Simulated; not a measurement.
# Pb3SO6: checks on the settings of a gradient run

More tests of how the quadrupolar parameters of Pb3SO6 respond to changes of cell, atoms or settings. The cell is a COD entry. Its positions were relaxed in an earlier run. Planned: a check of dr2_threshold; a check of xc with accuracy.

Computed with an electronic-structure code (DFT, PBE, plane-wave PAW, default files, scalar-relativistic, as far as a step names no other, unless a step's input says otherwise).

## (1) The starting structure

It takes space group P2_1/m (No. 11, monoclinic). The conventional cell has a = 7.182 Å, b = 5.785 Å, c = 8.053 Å, α = 90.00°, β = 102.40°, γ = 90.00°. Pb (site symmetry m) is surrounded by 2 O at 2.21 Å. Around Pb (site symmetry m) lie 2 O at 2.30 Å. Pb (site symmetry m) is surrounded by 4 O at 2.38 to 2.44 Å. S (site symmetry m) has 4 O at 1.48 to 1.52 Å as nearest neighbours. Around O (site symmetry m) lie 1 S at 1.48 Å. O (site symmetry 1) is surrounded by 1 S at 1.50 Å. Around O (site symmetry 1) lie 4 Pb at 2.21 to 2.44 Å. O (site symmetry m) is surrounded by 1 S at 1.52 Å.

As a file:

```cif
data_structure
_symmetry_space_group_name_H-M 'P2_1/m'
_symmetry_Int_Tables_number 11
_cell_length_a 7.1816
_cell_length_b 5.7848
_cell_length_c 8.0528
_cell_angle_alpha 90.000
_cell_angle_beta 102.395
_cell_angle_gamma 90.000
_cell_volume 326.75
loop_
_atom_site_label
_atom_site_type_symbol
_atom_site_symmetry_multiplicity
_atom_site_Wyckoff_symbol
_atom_site_fract_x
_atom_site_fract_y
_atom_site_fract_z
_atom_site_occupancy
Pb1 Pb 2 e 0.60165 0.25000 0.41502 1
Pb2 Pb 2 e 0.22947 0.25000 0.85003 1
Pb3 Pb 2 e 0.08222 0.25000 0.37427 1
S1 S 2 e 0.70836 0.25000 0.85977 1
O1 O 2 e 0.84360 0.25000 0.02695 1
O2 O 4 f 0.58238 0.45948 0.84004 1
O3 O 4 f 0.82081 0.99937 0.37791 1
O4 O 2 e 0.82163 0.25000 0.72099 1
```

The earlier run gave: gap on the mesh 2.92 eV, largest force 0.022 eV/Å, pressure 2.9 GPa.

Like atoms gathered into sites:

| site | atoms | first shell | V_zz (10²¹ V/m²) | η | C_Q (MHz) |
| --- | --- | --- | --- | --- | --- |
| Pb1 | 1, 2 | 2 O at 2.21 Å, angle 82°; also 3 O at 2.63–2.76 Å | 62.4 | 0.87 | – |
| Pb3 | 3, 4 | 2 O at 2.30 Å, angle 78°; also 7 O at 2.83–3.14 Å | 48.2 | 0.85 | – |
| Pb5 | 5, 6 | 4 O at 2.38–2.44 Å; also 3 O at 2.95–3.11 Å | -19.38 | 0.02 | – |
| S | 7, 8 | 4 O at 1.48–1.52 Å | -1.14 | 0.50 | 1.91 (³³S) |
| O9 | 9, 10 | 1 S at 1.48 Å; also 3 Pb at 2.95–3.14 Å | 13.17 | 0.07 | -8.15 (¹⁷O) |
| O11 | 11, 12, 13, 14 | 1 S at 1.50 Å; also 3 Pb at 2.76–3.07 Å | 13.26 | 0.04 | -8.20 (¹⁷O) |
| O15 | 15, 16, 17, 18 | 4 Pb at 2.21–2.44 Å | 2.49 | 0.27 | -1.54 (¹⁷O) |
| O19 | 19, 20 | 1 S at 1.52 Å; also 4 Pb at 2.63–3.11 Å | 12.91 | 0.20 | -7.99 (¹⁷O) |

Conventions: |V_zz| ≥ |V_yy| ≥ |V_xx|, η = (V_xx − V_yy)/V_zz, C_Q = eQV_zz/h. Quadrupole moments are those of Pyykkö's year-2017 table. A dash under C_Q marks elements without a common quadrupolar isotope.

## (2) A check on settings: scf.convergence.dr2_threshold = 0.0001

input.yaml reads:

```yaml
crystal:
  lattice:
    - [7.1816, 0.0, 0.0]
    - [0.0, 5.7848, 0.0]
    - [-1.72853429, 0.0, 7.865097396]
  atoms:
    - { symbol: Pb, position: [0.6016468027, 0.25, 0.4150229236] }
    - { symbol: Pb, position: [0.3983531973, 0.75, 0.5849770764] }
    - { symbol: Pb, position: [0.2294724361, 0.25, 0.8500260053] }
    - { symbol: Pb, position: [0.7705275639, 0.75, 0.1499739947] }
    - { symbol: Pb, position: [0.0822194487, 0.25, 0.3742683308] }
    - { symbol: Pb, position: [0.9177805513, 0.75, 0.6257316692] }
    - { symbol: S, position: [0.7083636567, 0.25, 0.8597698174] }
    - { symbol: S, position: [0.2916363433, 0.75, 0.1402301826] }
    - { symbol: O, position: [0.8436021602, 0.25, 0.0269495281] }
    - { symbol: O, position: [0.1563978398, 0.75, 0.9730504719] }
    - { symbol: O, position: [0.5823825302, 0.4594759312, 0.840040549] }
    - { symbol: O, position: [0.4176174698, 0.9594759312, 0.159959451] }
    - { symbol: O, position: [0.4176174698, 0.5405240688, 0.159959451] }
    - { symbol: O, position: [0.5823825302, 0.0405240688, 0.840040549] }
    - { symbol: O, position: [0.8208103513, -0.0006253485, 0.3779066563] }
    - { symbol: O, position: [0.1791896487, 0.4993746515, 0.6220933437] }
    - { symbol: O, position: [0.1791896487, 1.0006253485, 0.6220933437] }
    - { symbol: O, position: [0.8208103513, 0.5006253485, 0.3779066563] }
    - { symbol: O, position: [0.8216250134, 0.25, 0.7209911008] }
    - { symbol: O, position: [0.1783749866, 0.75, 0.2790088992] }
kpoints:
  mp_grid: { grid: [3, 4, 3] }
scf:
  occupations: { method: fermi_dirac, width: 0.02 }
  convergence: { dr2_threshold: 0.0001 }
hamiltonian:
  xc: pbe
  pseudopotentials: { kind: paw }
output:
  forces: true
  stress: true
  populations: true
  efg:
    quadrupole_moments_barn: { S: -0.0694, O: -0.02558 }
    contact_densities: true
```

Launch:

```sh
dft run input.yaml --threads 4 --pin off --max-ram 8192MiB --backend cpu --events-out ev --progress --plain --runs-dir out
```

Standard output:

```text
Warning: scf.convergence.dr2_threshold = 1e-4 eV is looser than this run's default, which is 1e-7 eV or tighter. The error in the forces grows as the threshold's square root, so leave the key out unless less accurate forces are enough
Warning: output.stress: scf.convergence.dr2_threshold = 1e-4 eV is looser than the 2e-9 eV advised for a printed stress (1e-10 eV for each atom of the cell: 20). What an SCF threshold leaves in a stress goes as its square root, and in the free energy as the threshold itself, and one threshold admits the most on a small cell: of the crystals measured, under no hybrid functional and no lock of the moments, on runs that ended without the residual-converged pass, on stresses that held no estimate of that error, the worst erred by over 100 MPa in a component at 1e-7 eV an atom and by under 5 at 1e-10. Set scf.convergence.dr2_threshold to 2e-9 eV or tighter. The threshold is an SCF's pass mark: one that does not reach it within its budget of iterations ends unconverged, or closes short of it on a stop that the run arms, and scf.convergence.dr2_threshold's page says what that costs each kind of run
Warning: RAYON_NUM_THREADS=4 ignored (pool sized by the plan → 4); use --threads N
Pb: output.efg is read without spin–orbit coupling, which moves field gradients at and beside such atoms by some per cent and up to a factor of two; PAW files take it under magnetization.noncollinear and magnetization.spin_orbit
Engine: dft, x86_64-unknown-linux-gnu
Pseudopotentials: kind: paw
Pseudopotential: Pb, paw, valence charge 14, recommended cutoff 420 eV (normal), Pb.paw
Pseudopotential: S, paw, valence charge 6, recommended cutoff 420 eV (normal), S.paw
Pseudopotential: O, paw, valence charge 6, recommended cutoff 420 eV (normal), O.paw
Functional definition: PBE
  parameter kappa = 0.804
  parameter beta = 0.06672455060314922
  exchange = pbe_x(kappa = kappa, mu = beta*pi^2/3)
  correlation = pbe_c(beta = beta)
Crystal: 20 atoms, lattice volume = 326.749 Å³
Basis set: ecut = 420 eV, 6387 PW (Γ), exchange–correlation on 100×80×108 points (8 copies of the dense FFT grid, shifted against one another)
Bands: 104, of which v1, the nominal top of the filled ones, is band 84 counted from 1 (83 counted from 0)
Symmetry: 4 space group operations
Space group: P21/m (ITA 11), of the structure as read, at distance tolerance 6.9e-5 Å
k-points: 15 of 36
Non-local potential: Pb, projectors of the file, l = 0: 2, l = 1: 2, l = 2: 2, l = 3: 2
Non-local potential: S, projectors of the file, l = 0: 2, l = 1: 2, l = 2: 2
Non-local potential: O, projectors of the file, l = 0: 2, l = 1: 2, l = 2: 1
PAW form: soft (Blöchl's): semilocal exchange-correlation on the pseudo side does not see the compensation charge
PAW one-centre angular grid: Pb, 590 points (default); XC on 64 Gauss nodes
PAW one-centre angular grid: S, 110 points (default); XC on 64 Gauss nodes
PAW one-centre angular grid: O, 110 points (default); XC on 64 Gauss nodes
Initial density: superposition of atomic densities (neutral atoms: chi_scale 0, normalization atom), corrected by the library's trained network
Initial wavefunctions: pseudopotential atomic-orbital guess
Functional: x = pbe(κ = 0.804, μ = 0.2195149727645171), c = pbe(β = 0.06672455060314922)
SCF iter   1: F=—  HF=-80048.329301 eV  |F-HF|=—  |Δ(HF+E_count)|=         —  Δρ=1.88e-3  dr2=1.58e-2  ethr=1.77e-3  ⟨swp⟩=6.4  Hψ=7126  notcnv=0  defer=76
preconditioner: auto → Resta (q_TF=auto, 2.442 Å⁻¹)  ε∞=3.8  [insulator: Δε(μ)=2.936 eV  Ē_g=15.890 eV  σ=0.020 eV  W_gap=1.00  n_scr=86 (ndim 8)  ℏωp=26.6 eV  f_vac=0.055  D(μ)=0.00/eV (n_scr^D=0)  ε∞_Penn≈3.8]
SCF iter   2: F=—  HF=-80048.318707 eV  |F-HF|=—  |Δ(HF+E_count)|=   1.06e-2  Δρ=1.02e-3  dr2=4.00e-3  ethr=9.41e-6  ⟨swp⟩=2.8  Hψ=2841  notcnv=0  defer=212
SCF iter   3: F=—  HF=-80048.325677 eV  |F-HF|=—  |Δ(HF+E_count)|=   6.97e-3  Δρ=5.68e-4  dr2=1.15e-3  ethr=2.38e-6  ⟨swp⟩=2.0  Hψ=2696  notcnv=0  defer=212
SCF iter   4: F=—  HF=-80048.325641 eV  |F-HF|=—  |Δ(HF+E_count)|=   3.60e-5  Δρ=1.75e-4  dr2=1.16e-4  ethr=6.83e-7  ⟨swp⟩=2.0  Hψ=2010  notcnv=0  defer=212
iter 5 did not close the SCF: its close was put off for the readings that it lacked (scf_convergence_deferred on its scf_iter line)
SCF iter   5: F=-80048.325646 eV  HF=-80048.325654 eV  |F-HF|=8.23e-6  |Δ(HF+E_count)|=   1.35e-5  Δρ=1.02e-4  dr2=3.30e-5  ethr=6.88e-8  ⟨swp⟩=2.1  Hψ=2356  notcnv=0  defer=212
SCF iter   6: F=-80048.325662 eV  HF=-80048.325659 eV  |F-HF|=2.54e-6  |Δ(HF+E_count)|=   4.90e-6  Δρ=2.74e-5  dr2=2.99e-6  ethr=1.96e-8  ⟨swp⟩=9.3  Hψ=7880  notcnv=0
SCF 1 converged in 6 iterations: F = -80048.325662 eV  dr2 = 2.99e-6
SCF converged after 6 iterations
Free energy (F): -80048.325662 eV
Harris-Foulkes:  -80048.325659 eV  (|F-HF|=2.54e-6)
Internal energy: -80048.325662 eV  (E = F + TS)
E sigma→0 (E₀):  -80048.325662 eV
Fermi energy:    8.583753 eV
--- Per-component energies (eV) ---
  E_band       = -509.742265
  E_kinetic    = 4073.292737
  E_local      = -11745.588180  (includes V_loc(G=0)·N_el)
  E_nonlocal   = 2731.954695
  E_hartree    = 4485.426833
  E_xc         = -2410.498699
  E_vxc        = -2106.944974  (∫ρ·V_xc dr)
  E_paw        = -65524.052268  (= ΣΔE_a)
  E_vpaw       = -2433.326558  (= ΣTr[D̂ρ^β])
  E_aug_tail   = 0.029295  (compensation charges beyond the density's cutoff)
  E_ewald      = -11658.890074
  E_smearing   = -0.000000  (= −TS)
  E_closure    = -0.000000  (closes the sum)
  Σ components = -80048.325662   (vs F -80048.325662, Δ=0.00e0)
--- Forces (eV/Å), atoms counted from 1 ---
  atom   1  Pb    -0.01001171     0.00000000    -0.00943274
  atom   2  Pb     0.01001171    -0.00000000     0.00943274
  atom   3  Pb     0.00898634    -0.00000000     0.01045513
  atom   4  Pb    -0.00898634     0.00000000    -0.01045513
  atom   5  Pb    -0.00561690     0.00000000    -0.00566949
  atom   6  Pb     0.00561690    -0.00000000     0.00566949
  atom   7  S     -0.01558562    -0.00000000     0.01509140
  atom   8  S      0.01558562     0.00000000    -0.01509140
  atom   9  O      0.00669118    -0.00000000     0.00469639
  atom  10  O     -0.00669118     0.00000000    -0.00469639
  atom  11  O      0.00287210     0.00226249     0.00049553
  atom  12  O     -0.00287210     0.00226249    -0.00049553
  atom  13  O     -0.00287210    -0.00226249    -0.00049553
  atom  14  O      0.00287210    -0.00226249     0.00049553
  atom  15  O      0.00442491     0.00082722     0.00163304
  atom  16  O     -0.00442491     0.00082722    -0.00163304
  atom  17  O     -0.00442491    -0.00082722    -0.00163304
  atom  18  O      0.00442491    -0.00082722     0.00163304
  atom  19  O      0.01104504     0.00000000    -0.00513128
  atom  20  O     -0.01104504    -0.00000000     0.00513128
  max |Σ_I F_I| component: 1.73e-18 eV/Å
--- Stress (GPa, compression-positive) ---
        2.454522       0.000000      -0.155043
        0.000000       2.984118      -0.000000
       -0.155046      -0.000000       3.184865
  P = ⅓ Tr σ = 2.8745 GPa (28.745 kbar)
--- PAW observables at the nuclei: V_zz in 10²¹ V/m², potentials from the cell's mean, atoms counted from 1 ---
  atom   1  Pb V_zz =   +62.361186   η = 0.8738   by run symmetry: allowed
            electrostatic potential = -17477.810446 V   contact ρ = 16532549.199252 e/Å³
  atom   2  Pb V_zz =   +62.361186   η = 0.8738   by run symmetry: allowed
            electrostatic potential = -17477.810446 V   contact ρ = 16532549.199252 e/Å³
  atom   3  Pb V_zz =   +48.165948   η = 0.8523   by run symmetry: allowed
            electrostatic potential = -17477.909472 V   contact ρ = 16532754.078305 e/Å³
  atom   4  Pb V_zz =   +48.165948   η = 0.8523   by run symmetry: allowed
            electrostatic potential = -17477.909472 V   contact ρ = 16532754.078305 e/Å³
  atom   5  Pb V_zz =   -19.380565   η = 0.0221   by run symmetry: allowed
            electrostatic potential = -17478.263109 V   contact ρ = 16532646.619894 e/Å³
  atom   6  Pb V_zz =   -19.380565   η = 0.0221   by run symmetry: allowed
            electrostatic potential = -17478.263109 V   contact ρ = 16532646.619894 e/Å³
  atom   7  S  V_zz =    -1.137783   η = 0.5031   by run symmetry: allowed   C_q = +1.9093 MHz
            electrostatic potential = -1629.167348 V   contact ρ = 19755.635589 e/Å³
  atom   8  S  V_zz =    -1.137783   η = 0.5031   by run symmetry: allowed   C_q = +1.9093 MHz
            electrostatic potential = -1629.167348 V   contact ρ = 19755.635589 e/Å³
  atom   9  O  V_zz =   +13.175006   η = 0.0680   by run symmetry: allowed   C_q = -8.1490 MHz
            electrostatic potential = -624.626664 V   contact ρ = 2158.866443 e/Å³
  atom  10  O  V_zz =   +13.175006   η = 0.0680   by run symmetry: allowed   C_q = -8.1490 MHz
            electrostatic potential = -624.626664 V   contact ρ = 2158.866443 e/Å³
  atom  11  O  V_zz =   +13.256487   η = 0.0377   by run symmetry: allowed   C_q = -8.1994 MHz
            electrostatic potential = -624.507903 V   contact ρ = 2158.744637 e/Å³
  atom  12  O  V_zz =   +13.256487   η = 0.0377   by run symmetry: allowed   C_q = -8.1994 MHz
            electrostatic potential = -624.507903 V   contact ρ = 2158.744637 e/Å³
  atom  13  O  V_zz =   +13.256487   η = 0.0377   by run symmetry: allowed   C_q = -8.1994 MHz
            electrostatic potential = -624.507903 V   contact ρ = 2158.744637 e/Å³
  atom  14  O  V_zz =   +13.256487   η = 0.0377   by run symmetry: allowed   C_q = -8.1994 MHz
            electrostatic potential = -624.507903 V   contact ρ = 2158.744637 e/Å³
  atom  15  O  V_zz =    +2.487681   η = 0.2655   by run symmetry: allowed   C_q = -1.5387 MHz
            electrostatic potential = -625.378978 V   contact ρ = 2159.348752 e/Å³
  atom  16  O  V_zz =    +2.487681   η = 0.2655   by run symmetry: allowed   C_q = -1.5387 MHz
            electrostatic potential = -625.378978 V   contact ρ = 2159.348752 e/Å³
  atom  17  O  V_zz =    +2.487681   η = 0.2655   by run symmetry: allowed   C_q = -1.5387 MHz
            electrostatic potential = -625.378978 V   contact ρ = 2159.348752 e/Å³
  atom  18  O  V_zz =    +2.487681   η = 0.2655   by run symmetry: allowed   C_q = -1.5387 MHz
            electrostatic potential = -625.378978 V   contact ρ = 2159.348752 e/Å³
  atom  19  O  V_zz =   +12.911967   η = 0.1958   by run symmetry: allowed   C_q = -7.9863 MHz
            electrostatic potential = -624.311333 V   contact ρ = 2158.808625 e/Å³
  atom  20  O  V_zz =   +12.911967   η = 0.1958   by run symmetry: allowed   C_q = -7.9863 MHz
            electrostatic potential = -624.311333 V   contact ρ = 2158.808625 e/Å³
--- Band table (eV; the first three rows and the last of 15) ---
  k-point 0: bands = ["-16.4408", "-16.4138", "-12.3560", "-12.3273", "-12.2678", "-12.2657", "-12.2201", "-12.1676", "-10.4497", "-10.2950", "-10.2880", "-10.2095", "-8.5313", "-8.5230", "-8.5229", "-8.5150", "-8.4800", "-8.4516", "-8.4385", "-8.4137", "-8.4124", "-8.3970", "-8.3766", "-8.3394", "-8.3317", "-8.3293", "-8.3222", "-8.2976", "-8.1847", "-8.1558", "-8.1521", "-8.0875", "-8.0158", "-8.0093", "-8.0034", "-7.9999", "-7.9633", "-7.9606", "-7.9473", "-7.6120", "-7.0992", "-6.8777", "-2.5516", "-2.2452", "-0.7151", "-0.6939", "-0.1669", "0.0292", "0.3938", "0.4301", "0.4553", "0.4570", "0.6515", "0.8337", "1.4971", "1.8006", "3.1225", "3.1557", "3.2655", "3.2665", "3.4558", "3.5092", "3.6385", "3.7706", "4.0228", "4.2196", "4.3088", "4.3902", "4.5400", "5.1358", "5.1618", "5.3120", "5.6035", "5.6321", "5.8447", "5.8478", "6.0047", "6.0743", "6.1762", "6.2535", "6.2791", "6.4873", "6.5079", "7.0565", "10.1427", "10.2219", "10.4957", "11.1545", "11.1872", "11.4411", "11.5214", "12.3471", "12.4426", "12.7428", "13.2954", "13.3930", "13.4354", "14.1168", "14.2147", "14.6960", "14.7406", "14.8754", "14.9059", "15.4555"]
  k-point 1: bands = ["-16.4392", "-16.4152", "-12.3621", "-12.3206", "-12.2718", "-12.2658", "-12.2214", "-12.1664", "-10.4447", "-10.2941", "-10.2888", "-10.2103", "-8.5324", "-8.5254", "-8.5230", "-8.5081", "-8.4813", "-8.4524", "-8.4387", "-8.4132", "-8.4105", "-8.3958", "-8.3717", "-8.3434", "-8.3321", "-8.3286", "-8.3228", "-8.3005", "-8.1859", "-8.1536", "-8.1510", "-8.0861", "-8.0155", "-8.0093", "-8.0038", "-8.0008", "-7.9617", "-7.9606", "-7.9475", "-7.6133", "-7.1024", "-6.8752", "-2.5695", "-2.3257", "-0.6293", "-0.5774", "-0.0409", "-0.0153", "0.2323", "0.3878", "0.4038", "0.4526", "0.6621", "0.9671", "1.4671", "1.7236", "3.0470", "3.2070", "3.2895", "3.3414", "3.4183", "3.5151", "3.5287", "3.8628", "3.9515", "4.1383", "4.3409", "4.5351", "4.6194", "5.1057", "5.2375", "5.4397", "5.5025", "5.6953", "5.7908", "5.9273", "5.9780", "6.0936", "6.1279", "6.1943", "6.2091", "6.3483", "6.4965", "7.0745", "10.1839", "10.3993", "10.5409", "10.7716", "11.4020", "11.4733", "11.5635", "12.3194", "12.5864", "12.6601", "12.8888", "13.3582", "13.7339", "14.0278", "14.0676", "14.4330", "14.6929", "14.8086", "15.0627", "15.2493"]
  k-point 2: bands = ["-16.4348", "-16.4156", "-12.3485", "-12.3263", "-12.2664", "-12.2650", "-12.2253", "-12.1867", "-10.4214", "-10.3232", "-10.2669", "-10.2218", "-8.5403", "-8.5366", "-8.5118", "-8.4999", "-8.4795", "-8.4604", "-8.4360", "-8.4281", "-8.4164", "-8.3969", "-8.3792", "-8.3743", "-8.3321", "-8.3318", "-8.3010", "-8.2809", "-8.1820", "-8.1427", "-8.1214", "-8.1064", "-8.0085", "-8.0057", "-8.0009", "-7.9963", "-7.9677", "-7.9620", "-7.8714", "-7.5227", "-7.2570", "-6.9983", "-2.4241", "-2.1954", "-0.5694", "-0.5497", "-0.0850", "0.0232", "0.2201", "0.2671", "0.5741", "0.6635", "0.6769", "0.8449", "1.3408", "1.4797", "3.1041", "3.1798", "3.2011", "3.2434", "3.4108", "3.4611", "3.5672", "3.8035", "4.0566", "4.1435", "4.4446", "4.4886", "4.5824", "5.2248", "5.2362", "5.4381", "5.5406", "5.5477", "5.6771", "5.7714", "5.8138", "5.9173", "6.0232", "6.0453", "6.3655", "6.4890", "6.5693", "7.1153", "10.1041", "10.6419", "10.9088", "11.3239", "11.4495", "11.5213", "11.9108", "12.0642", "12.4538", "12.7592", "12.9354", "13.3902", "13.5212", "13.9020", "14.1301", "14.2487", "14.9111", "15.0324", "15.1667", "15.2448"]
  k-point 14: bands = ["-16.4218", "-16.4218", "-12.3431", "-12.3431", "-12.2666", "-12.2666", "-12.2144", "-12.2144", "-10.3668", "-10.3668", "-10.2383", "-10.2383", "-8.5458", "-8.5458", "-8.5008", "-8.5008", "-8.4715", "-8.4715", "-8.4289", "-8.4289", "-8.4035", "-8.4035", "-8.3774", "-8.3774", "-8.3336", "-8.3336", "-8.2830", "-8.2830", "-8.1707", "-8.1707", "-8.1221", "-8.1221", "-8.0113", "-8.0113", "-7.9905", "-7.9905", "-7.9793", "-7.9793", "-7.5878", "-7.5878", "-7.2573", "-7.2573", "-2.2273", "-2.2273", "-0.4365", "-0.4365", "0.0304", "0.0304", "0.2245", "0.2245", "0.4171", "0.4171", "0.8804", "0.8804", "1.2504", "1.2504", "3.0339", "3.0339", "3.3478", "3.3478", "3.6650", "3.6650", "3.7643", "3.7643", "3.9253", "3.9253", "4.3897", "4.3897", "4.9694", "4.9694", "5.2108", "5.2108", "5.3675", "5.3675", "5.6680", "5.6680", "5.7575", "5.7575", "6.1430", "6.1430", "6.4181", "6.4181", "6.8497", "6.8497", "10.5195", "10.5195", "11.1983", "11.1983", "11.7709", "11.7709", "12.1524", "12.1524", "12.6183", "12.6183", "13.0928", "13.0928", "13.4963", "13.4963", "14.0389", "14.0389", "15.0965", "15.0965", "15.1694", "15.1694"]
--- Löwdin populations: 20 sites ---
  site symbol       q [e]
     0     Pb     13.0819
     1     Pb     13.0819
     2     Pb     12.9915
     3     Pb     12.9915
     4     Pb     13.0919
     5     Pb     13.0919
     6      S      3.5660
     7      S      3.5660
     8      O      6.7606
     9      O      6.7606
    10      O      6.7549
    11      O      6.7549
    12      O      6.7549
    13      O      6.7549
    14      O      6.7561
    15      O      6.7561
    16      O      6.7561
    17      O      6.7561
    18      O      6.7440
    19      O      6.7440
  spilling = 0.008834 (of n_electrons = 168.000000)
```

Wall time 17 s (4 threads of Intel Xeon Platinum 8488C (Sapphire Rapids), shared host); peak memory 1.3 GiB.

At the end: gap on the mesh 2.92 eV, largest force 0.022 eV/Å, pressure 2.9 GPa.

Beside the values of step 1 (V_zz in 10²¹ V/m²):

| site | atoms | V_zz, PBE relaxed | V_zz, dr2_threshold 0.0001 | η, PBE relaxed | η, dr2_threshold 0.0001 |
| --- | --- | --- | --- | --- | --- |
| Pb1 | 1, 2 | 62.4 | 62.4 | 0.87 | 0.87 |
| Pb3 | 3, 4 | 48.2 | 48.2 | 0.85 | 0.85 |
| Pb5 | 5, 6 | -19.38 | -19.38 | 0.02 | 0.02 |
| S | 7, 8 | -1.14 | -1.14 | 0.50 | 0.50 |
| O9 | 9, 10 | 13.17 | 13.18 | 0.07 | 0.07 |
| O11 | 11, 12, 13, … | 13.26 | 13.26 | 0.04 | 0.04 |
| O15 | 15, 16, 17, … | 2.49 | 2.49 | 0.27 | 0.27 |
| O19 | 19, 20 | 12.91 | 12.91 | 0.20 | 0.20 |

The sizes of the gradients above 0.15 moved by less than 0.1 % at any site. The free energy stayed within 0.1 meV/atom. These settings are under the usual standard, though here the error is small.

[end of part 1 of 2]
